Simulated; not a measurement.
# CHGaP (sextet): correlated methods under varied settings

What do other methods and options give for CHGaP (sextet) at this geometry, and how long do they take?

Computed with an electronic-structure code, Gaussian basis. Level: the settings change from run to run.

37 further runs of the same task are left out: 10 for a known fault of the program, 13 that didn't finish, 14 set aside as unsound or not needed. Runs told in other sessions of the task aren't counted.

**1. The geometry**

The geometry is a PBE0/def2-TZVP stationary point (not a proven minimum) of the parent state, kept for this charge and spin. No spin-orbit coupling is included. The filled d shell of Ga may be among the frozen orbitals whatever the setting's name suggests.

4 atoms, charge 0, spin multiplicity 6.

Atoms are counted from 1 here; the program's logs count them from 0.

Bond lengths: C1–P2 1.776 Å, C1–Ga3 1.986 Å, C1–H4 1.090 Å, P2–Ga3 2.355 Å. Angles: P2–C1–Ga3 77.3°, P2–C1–H4 132.5°, Ga3–C1–H4 119.0°, C1–P2–Ga3 55.3°, C1–Ga3–P2 47.4°.

**2. HF (ROHF)/def2-SVP**

Contents of in.yaml:

```yaml
crystal:
  periodic: [false, false, false]
  atoms:
    - {symbol: C, position_ang: [-0.128658, 1.202292, 0.703925]}
    - {symbol: P, position_ang: [0.017018, -0.364809, 1.527579]}
    - {symbol: Ga, position_ang: [0.007389, -0.075306, -0.810008]}
    - {symbol: H, position_ang: [0.499012, 2.093070, 0.701104]}
basis:
  gaussian: {orbitals: def2-SVP}
magnetization: {spin_polarized: false, initial_magnetization: 5}
hamiltonian: {xc: hf}
scf: {lower_state_search: off}
output: {orbitals: {seedname: orbitals}}
```

On the command line:

```
$ dft run in.yaml --threads 1 --pin off --events-out ev --progress --plain --max-ram 2393MiB
```

Standard output:

```text
Functional definition: HF
  name "HF"
  cite "Fock, Z. Phys. 61, 126 (1930) doi:10.1007/BF01340294"
  parent pbe
  exchange = exact_x
  correlation = 0
these checks for a lower state are left out or cut short: stability, starts, cluster_reference, orbital_swaps, neighbouring_geometries, increment
676 factors; integrals over basis functions are off by at most 8.0e-4 eV
mean field evaluation 1: about -62634.5437 eV, gradient 1.3e1 eV
mean field evaluation 2: about -62634.5710 eV, gradient 1.3e1 eV
mean field evaluation 4: about -62636.1358 eV, gradient 2.6e0 eV
mean field evaluation 8: about -62636.2540 eV, gradient 2.4e-1 eV
mean field -62636.25684566 eV, -2301.8399826983 hartree, gradient 1.7e-6 eV, S^2 8.750000; 0 other end points of the search recorded, 0 dependent functions left out
reference -62636.25684566 eV, -2301.8399826983 hartree; 29, 24 occupied and 40, 45 virtual orbitals, 676 factors
Total energy: -62636.25684566 eV, -2301.8399826983 hartree
Checks for a lower state left out: stability, starts, cluster_reference, orbital_swaps, neighbouring_geometries, increment
```

It took 1.1 s on 1 thread of Intel Xeon Platinum 8259CL at 2.50GHz, shared host.

**3. CASSCF(5,7)/STO-3G**

in.yaml: that of step 2 with these lines changed.

```diff
@@ -8,6 +8,4 @@
 basis:
-  gaussian: {orbitals: def2-SVP}
+  gaussian: {orbitals: STO-3G, point_charges: [{charge: 0.50, position_ang: [4.073, 0.795, -0.929]}]}
 magnetization: {spin_polarized: false, initial_magnetization: 5}
-hamiltonian: {xc: hf}
-scf: {lower_state_search: off}
-output: {orbitals: {seedname: orbitals}}
+correlation: {active_space: {window: {electrons: 5, orbitals: 7}}}
```

The command is unchanged.

Standard output, cut to the lines that bear on the results:

```text
Functional definition: HF
  name "HF"
  cite "Fock, Z. Phys. 61, 126 (1930) doi:10.1007/BF01340294"
  parent pbe
[...]
355 factors; integrals over basis functions are off by at most 6.8e-5 eV
[...]
mean field -61925.91668512 eV, -2275.7354632843 hartree, gradient 1.2e-6 eV, S^2 8.750000; 13 other end points of the search recorded, 0 dependent functions left out
reference -61925.91668512 eV, -2275.7354632843 hartree; 29, 24 occupied and 4, 9 virtual orbitals, 355 factors
state -61925.93089814 eV, -2275.7359856032 hartree
Total energy: -61925.93089814 eV, -2275.7359856032 hartree
```

It took 10 s on 1 thread of Intel Xeon Platinum 8259CL at 2.50GHz, shared host.

From the report: 21 determinants; active occupations 1.00, 1.00, 1.00, 1.00, 1.00, 0.00, 0.00.

**4. MP2 on ROHF/6-31G**

in.yaml: that of step 3 with these lines changed.

```diff
@@ -8,4 +8,5 @@
 basis:
-  gaussian: {orbitals: STO-3G, point_charges: [{charge: 0.50, position_ang: [4.073, 0.795, -0.929]}]}
+  gaussian: {orbitals: 6-31G}
 magnetization: {spin_polarized: false, initial_magnetization: 5}
-correlation: {active_space: {window: {electrons: 5, orbitals: 7}}}
+correlation: {method: mp2, electrons: valence}
+accuracy: high
```

Launched as before.

Standard output, cut to the lines that bear on the results:

```text
Functional definition: HF
  name "HF"
  cite "Fock, Z. Phys. 61, 126 (1930) doi:10.1007/BF01340294"
  parent pbe
[...]
1050 factors; integrals over basis functions are off by at most 4.4e-9 eV
[...]
mean field -62636.30611462 eV, -2301.8417932991 hartree, gradient 2.6e-8 eV, S^2 8.750000; 2 other end points of the search recorded, 0 dependent functions left out
[...]
15 core orbitals not correlated: weight in the atoms' cores, before any rotation towards them, 1.000 or more for the frozen orbitals, at most 0.000 for the correlated occupied ones
reference -62636.30611462 eV, -2301.8417932991 hartree; 14, 9 occupied and 24, 29 virtual orbitals, 1050 factors
second order -7.83467480 eV of doubles, -0.10172690 eV of singles
Total energy: -62644.24251632 eV, -2302.1334506820 hartree
```

Run time: 3.1 s. Hardware: 1 thread of Intel Xeon Platinum 8259CL at 2.50GHz, shared host.

**5. CCSD on UHF/cc-pVDZ**

in.yaml: that of step 4 with these lines changed.

```diff
@@ -8,5 +8,5 @@
 basis:
-  gaussian: {orbitals: 6-31G}
-magnetization: {spin_polarized: false, initial_magnetization: 5}
-correlation: {method: mp2, electrons: valence}
+  gaussian: {orbitals: cc-pVDZ}
+magnetization: {spin_polarized: true, initial_magnetization: 5}
+correlation: {method: ccsd, electrons: outside_noble_gas}
 accuracy: high
```

Same command.

Standard output, cut to the lines that bear on the results:

```text
Functional definition: HF
  name "HF"
  cite "Fock, Z. Phys. 61, 126 (1930) doi:10.1007/BF01340294"
  parent pbe
[...]
1397 factors; integrals over basis functions are off by at most 4.4e-9 eV
[...]
mean field -62646.31436099 eV, -2302.2095895694 hartree, gradient 2.8e-8 eV, S^2 8.788983; 2 other end points of the search recorded, 0 dependent functions left out
determinant -62646.31436099 eV, -2302.2095895694 hartree, with singles and doubles -62653.16331556 eV, -2302.4612840075 hartree
determinant -62644.79180018 eV, -2302.1536364918 hartree, with singles and doubles -62651.60309039 eV, -2302.4039467901 hartree
determinant -62643.98431358 eV, -2302.1239619065 hartree, with singles and doubles -62651.04551311 eV, -2302.3834562030 hartree
20 core orbitals not correlated: weight in the atoms' cores, before any rotation towards them, 0.980 or more for the frozen orbitals, at most 0.023 for the correlated occupied ones
reference -62646.31436099 eV, -2302.2095895694 hartree; 9, 4 occupied and 35, 40 virtual orbitals, 1397 factors
second order -5.87950907 eV of doubles, -0.00000000 eV of singles
cycle   1  -6.84913684 eV  change   -1.8e-4 eV  update   2.0e-3
[...]
cycle  26  -6.85027176 eV  change  -5.1e-10 eV  update  5.2e-10
Total energy: -62653.16463275 eV, -2302.4613324133 hartree
```

It took 16 s on 1 thread of Intel Xeon Platinum 8259CL at 2.50GHz, shared host; peak memory 0.28 GiB.

From the report: ⟨S²⟩ of the determinant 8.789 (pure sextet: 8.75); correlation -6.8503 eV; T1 0.022; largest double amplitude 0.03.

**6. HF (UHF)/cc-pVDZ**

in.yaml: that of step 5 with these lines changed.

```diff
@@ -10,3 +10,3 @@
 magnetization: {spin_polarized: true, initial_magnetization: 5}
-correlation: {method: ccsd, electrons: outside_noble_gas}
-accuracy: high
+hamiltonian: {xc: hf}
+output: {forces: true, orbitals: {seedname: orbitals}}
```

The command is unchanged.

Standard output, cut to the lines that bear on the results:

```text
Functional definition: HF
  name "HF"
  cite "Fock, Z. Phys. 61, 126 (1930) doi:10.1007/BF01340294"
  parent pbe
[...]
693 factors; integrals over basis functions are off by at most 8.2e-4 eV
[...]
mean field -62646.31414760 eV, -2302.2095817275 hartree, gradient 5.8e-5 eV, S^2 8.788983; 0 other end points of the search recorded, 0 dependent functions left out
[...]
reference -62646.31414760 eV, -2302.2095817275 hartree; 29, 24 occupied and 35, 40 virtual orbitals, 693 factors
Total energy: -62646.31414760 eV, -2302.2095817275 hartree
Atom 0 at    -0.128658     1.202292     0.703925 Å, force    -0.257758     2.462261     0.979447 eV/Å
Atom 1 at     0.017018    -0.364809     1.527579 Å, force     0.170728    -1.094291     2.441591 eV/Å
Atom 2 at     0.007389    -0.075306    -0.810008 Å, force     0.114617    -1.178734    -3.577490 eV/Å
Atom 3 at     0.499012     2.093070     0.701104 Å, force    -0.027587    -0.189237     0.156453 eV/Å
Dipole moment:     0.046312     0.197371     0.160481 e Å
```

Wall time 2.6 s (1 thread of Intel Xeon Platinum 8259CL at 2.50GHz, shared host).

From the report: ⟨S²⟩ of the determinant 8.789 (pure sextet: 8.75).

**7. HF (ROHF)/cc-pVDZ**

in.yaml: that of step 6 with these lines changed.

```diff
@@ -9,4 +9,5 @@
   gaussian: {orbitals: cc-pVDZ}
-magnetization: {spin_polarized: true, initial_magnetization: 5}
+magnetization: {spin_polarized: false, initial_magnetization: 5}
 hamiltonian: {xc: hf}
-output: {forces: true, orbitals: {seedname: orbitals}}
+scf: {lower_state_search: off}
+output: {orbitals: {seedname: orbitals}}
```

Launched as before.

Standard output:

```text
Functional definition: HF
  name "HF"
  cite "Fock, Z. Phys. 61, 126 (1930) doi:10.1007/BF01340294"
  parent pbe
  exchange = exact_x
  correlation = 0
these checks for a lower state are left out or cut short: stability, starts, cluster_reference, orbital_swaps, neighbouring_geometries, increment
693 factors; integrals over basis functions are off by at most 8.2e-4 eV
mean field evaluation 1: about -62644.2953 eV, gradient 1.2e1 eV
mean field evaluation 2: about -62644.3450 eV, gradient 1.2e1 eV
mean field evaluation 4: about -62645.8785 eV, gradient 2.7e0 eV
mean field evaluation 8: about -62645.9927 eV, gradient 6.3e-1 eV
mean field evaluation 16: about -62646.0051 eV, gradient 1.6e-6 eV
mean field -62646.00513236 eV, -2302.1982256268 hartree, gradient 1.6e-6 eV, S^2 8.750000; 0 other end points of the search recorded, 0 dependent functions left out
reference -62646.00513236 eV, -2302.1982256268 hartree; 29, 24 occupied and 35, 40 virtual orbitals, 693 factors
Total energy: -62646.00513236 eV, -2302.1982256268 hartree
Checks for a lower state left out: stability, starts, cluster_reference, orbital_swaps, neighbouring_geometries, increment
```

Run time: 1.3 s. Hardware: 1 thread of Intel Xeon Platinum 8259CL at 2.50GHz, shared host.

**8. MRCISD+Q(relaxed)(7,8)/STO-3G**

in.yaml: that of step 7 with these lines changed.

```diff
@@ -8,6 +8,4 @@
 basis:
-  gaussian: {orbitals: cc-pVDZ}
+  gaussian: {orbitals: STO-3G, point_charges: [{charge: 1.00, position_ang: [4.987, 0.401, -0.395]}]}
 magnetization: {spin_polarized: false, initial_magnetization: 5}
-hamiltonian: {xc: hf}
-scf: {lower_state_search: off}
-output: {orbitals: {seedname: orbitals}}
+correlation: {method: fic_mrcisd_q_relaxed, electrons: valence, active_space: {window: {electrons: 7, orbitals: 8}}}
```

Launched as before.

Standard output, cut to the lines that bear on the results:

```text
Functional definition: HF
  name "HF"
  cite "Fock, Z. Phys. 61, 126 (1930) doi:10.1007/BF01340294"
  parent pbe
[...]
355 factors; integrals over basis functions are off by at most 6.8e-5 eV
[...]
mean field -61925.92347816 eV, -2275.7357129238 hartree, gradient 4.2e-6 eV, S^2 8.750000; 13 other end points of the search recorded, 0 dependent functions left out
reference -61925.92347816 eV, -2275.7357129238 hartree; 29, 24 occupied and 4, 9 virtual orbitals, 355 factors
state -61926.55509394 eV, -2275.7589243758 hartree
contracted CI cycle   1: correlation -0.00000000 eV, -0.0000000000 hartree, residual 9.73e0 eV
contracted CI cycle   2: correlation -2.20025963 eV, -0.0808580499 hartree, residual 2.17e0 eV
contracted CI cycle   3: correlation -2.33464046 eV, -0.0857964543 hartree, residual 1.01e0 eV
[...]
contracted CI cycle  13: correlation -2.25089450 eV, -0.0827188471 hartree, residual 1.46e-2 eV
contracted CI cycle  14: correlation -2.25090481 eV, -0.0827192259 hartree, residual 1.07e-2 eV
contracted CI cycle  15: correlation -2.25090977 eV, -0.0827194085 hartree, residual 7.24e-3 eV
contracted CI cycle  16: correlation -2.25091208 eV, -0.0827194933 hartree, residual 5.00e-3 eV
contracted CI cycle  17: correlation -2.25091329 eV, -0.0827195376 hartree, residual 3.78e-3 eV
contracted CI cycle  18: correlation -2.25091394 eV, -0.0827195615 hartree, residual 2.64e-3 eV
contracted CI cycle  19: correlation -2.25091423 eV, -0.0827195722 hartree, residual 1.61e-3 eV
state -61926.54801498 eV, -2275.7586642287 hartree; corrected -61928.99760195 eV, -2275.8486848895 hartree
state -61926.55509394 eV, -2275.7589243758 hartree; corrected -61929.12178687 eV, -2275.8532486011 hartree
the orbitals are reached from a further start. From the first start the search ends at -61926.54781574 eV, -2275.7586569068 hartree
Total energy: -61929.12178687 eV, -2275.8532486011 hartree
```

Wall time 24 s (1 thread of Intel Xeon Platinum 8259CL at 2.50GHz, shared host); peak memory 0.28 GiB.

From the report: 224 determinants; active occupations 1.94, 1.02, 1.00, 1.00, 1.00, 0.99, 0.05, 0.01.

**9. CCSD(T)/cc-pVDZ**

Contents of in.yaml:

```yaml
crystal:
  periodic: [false, false, false]
  atoms:
    - {symbol: C, position_ang: [-0.128658, 1.202292, 0.703925]}
    - {symbol: P, position_ang: [0.017018, -0.364809, 1.527579]}
    - {symbol: Ga, position_ang: [0.007389, -0.075306, -0.810008]}
    - {symbol: H, position_ang: [0.499012, 2.093070, 0.701104]}
basis:
  gaussian: {orbitals: cc-pVDZ}
magnetization: {spin_polarized: true, initial_magnetization: 5}
hamiltonian: {xc: {name: B3LYP}}
correlation: {method: ccsd_t, electrons: outside_noble_gas}
scf: {lower_state_search: off}
```

Launched as before.

Standard output, cut to the lines that bear on the results:

```text
Functional definition: B3LYP
  name "B3LYP"
  cite "Stephens, Devlin, Chabalowski & Frisch, J. Phys. Chem. 98, 11623 (1994) doi:10.1021/j100096a001"
  cite "Becke, Phys. Rev. A 38, 3098 (1988) doi:10.1103/PhysRevA.38.3098"
  cite "Lee, Yang & Parr, Phys. Rev. B 37, 785 (1988) doi:10.1103/PhysRevB.37.785"
  cite "Vosko, Wilk & Nusair, Can. J. Phys. 58, 1200 (1980) doi:10.1139/p80-159"
[...]
693 factors; integrals over basis functions are off by at most 8.2e-4 eV
[...]
mean field -62713.33191780 eV, -2304.6724393562 hartree, gradient 3.5e-6 eV, S^2 8.758014; 0 other end points of the search recorded, 0 dependent functions left out
20 core orbitals not correlated: weight in the atoms' cores, before any rotation towards them, 0.982 or more for the frozen orbitals, at most 0.018 for the correlated occupied ones
reference -62645.64131390 eV, -2302.1848555451 hartree; 9, 4 occupied and 35, 40 virtual orbitals, 693 factors
second order -6.27416711 eV of doubles, -0.25825773 eV of singles
cycle   1  -6.96354956 eV  change   -4.3e-1 eV  update   7.1e-2
[...]
cycle  12  -7.23063787 eV  change   -6.7e-7 eV  update   1.3e-5
perturbative correction -0.27302319 eV, -0.0100334171 hartree
Total energy: -62653.14497496 eV, -2302.4606100027 hartree
Checks for a lower state left out: stability, starts, cluster_reference, orbital_swaps, neighbouring_geometries, increment
```

It took 4.3 s on 1 thread of Intel Xeon Platinum 8259CL at 2.50GHz, shared host.

From the report: ⟨S²⟩ of the determinant 8.758 (pure sextet: 8.75); correlation -7.5037 eV; T1 0.021; largest double amplitude 0.04. The orbitals are Kohn-Sham ones, so correlation energy and T1 don't compare with those on Hartree-Fock orbitals.

**10. HF (UHF)/6-31G**

in.yaml: that of step 9 with these lines changed.

```diff
@@ -8,6 +8,6 @@
 basis:
-  gaussian: {orbitals: cc-pVDZ}
+  gaussian: {orbitals: 6-31G}
 magnetization: {spin_polarized: true, initial_magnetization: 5}
-hamiltonian: {xc: {name: B3LYP}}
-correlation: {method: ccsd_t, electrons: outside_noble_gas}
-scf: {lower_state_search: off}
+hamiltonian: {xc: hf}
+accuracy: high
+output: {orbitals: {seedname: orbitals}}
```

Same command.

Standard output:

```text
Functional definition: HF
  name "HF"
  cite "Fock, Z. Phys. 61, 126 (1930) doi:10.1007/BF01340294"
  parent pbe
  exchange = exact_x
  correlation = 0
1050 factors; integrals over basis functions are off by at most 4.4e-9 eV
mean field evaluation 1: about -62634.7504 eV, gradient 9.6e0 eV
mean field evaluation 2: about -62634.8846 eV, gradient 9.6e0 eV
mean field evaluation 4: about -62636.3294 eV, gradient 2.1e0 eV
mean field evaluation 8: about -62636.4885 eV, gradient 3.4e-1 eV
mean field evaluation 16: about -62636.4961 eV, gradient 3.4e-7 eV
mean field evaluation 32: about -62635.0259 eV, gradient 6.7e-1 eV
mean field -62636.49613278 eV, -2301.8487763376 hartree, gradient 1.7e-8 eV, S^2 8.777017; 0 other end points of the search recorded, 0 dependent functions left out
reference -62636.49613278 eV, -2301.8487763376 hartree; 29, 24 occupied and 24, 29 virtual orbitals, 1050 factors
Total energy: -62636.49613278 eV, -2301.8487763376 hartree
```

Run time: 2.8 s. Hardware: 1 thread of Intel Xeon Platinum 8259CL at 2.50GHz, shared host.

From the report: ⟨S²⟩ of the determinant 8.777 (pure sextet: 8.75).

**11. All runs side by side**

Where basis and cores are those of an earlier UCCSDT(Q)/cc-pVDZ run (-62653.4773 eV), and the records show the same count of frozen orbitals and kind of state, the miss against it is given; a blank cell means that this couldn't be shown.

| level | correlated | functions | energy (eV) | from UCCSDT(Q) (meV) | time |
| --- | --- | --- | --- | --- | --- |
| HF (ROHF)/def2-SVP |  | 69 | -62636.2568 |  | 1.1 s |
| CASSCF(5,7)/STO-3G (beside a point charge) |  | 33 | -61925.9309 |  | 10 s |
| MP2 on ROHF/6-31G | valence | 53 | -62644.2425 |  | 3.1 s |
| CCSD on UHF/cc-pVDZ | outside noble gas | 64 | -62653.1646 | 312.6 | 16 s |
| HF (UHF)/cc-pVDZ |  | 64 | -62646.3141 | 7163.1 | 2.6 s |
| HF (ROHF)/cc-pVDZ |  | 64 | -62646.0051 | 7472.1 | 1.3 s |
| MRCISD+Q(relaxed)(7,8)/STO-3G (beside a point charge) | valence | 33 | -61929.1218 |  | 24 s |
| CCSD(T)/cc-pVDZ (on B3LYP orbitals) | outside noble gas | 64 | -62653.1450 | 332.3 | 4.3 s |
| HF (UHF)/6-31G |  | 53 | -62636.4961 |  | 2.8 s |

**12. Results**

| quantity | value |
| --- | --- |
| runs | 9 |
| quickest | HF (ROHF)/def2-SVP, 1.1 s |
| slowest | MRCISD+Q(relaxed)(7,8)/STO-3G (beside a point charge), 24 s |

In words: Total energies in different bases, with other cores or another treatment of relativity can't be set against each other. «valence» and «outside noble gas» are the program's key words; the logs give how many orbitals each freezes, and for Ga to Kr the 3d shell needn't follow the word's plain sense. MRCISD+Q(relaxed)(7,8)/STO-3G (beside a point charge) took 22 times as long as HF (ROHF)/def2-SVP; the jobs differ in more than the method. Among the correlated runs with a miss given, it spans +313 to +332 meV. Hartree-Fock, CASSCF and CASCI lack dynamic correlation by design. Cores frozen from Kohn-Sham orbitals shift the total energy.
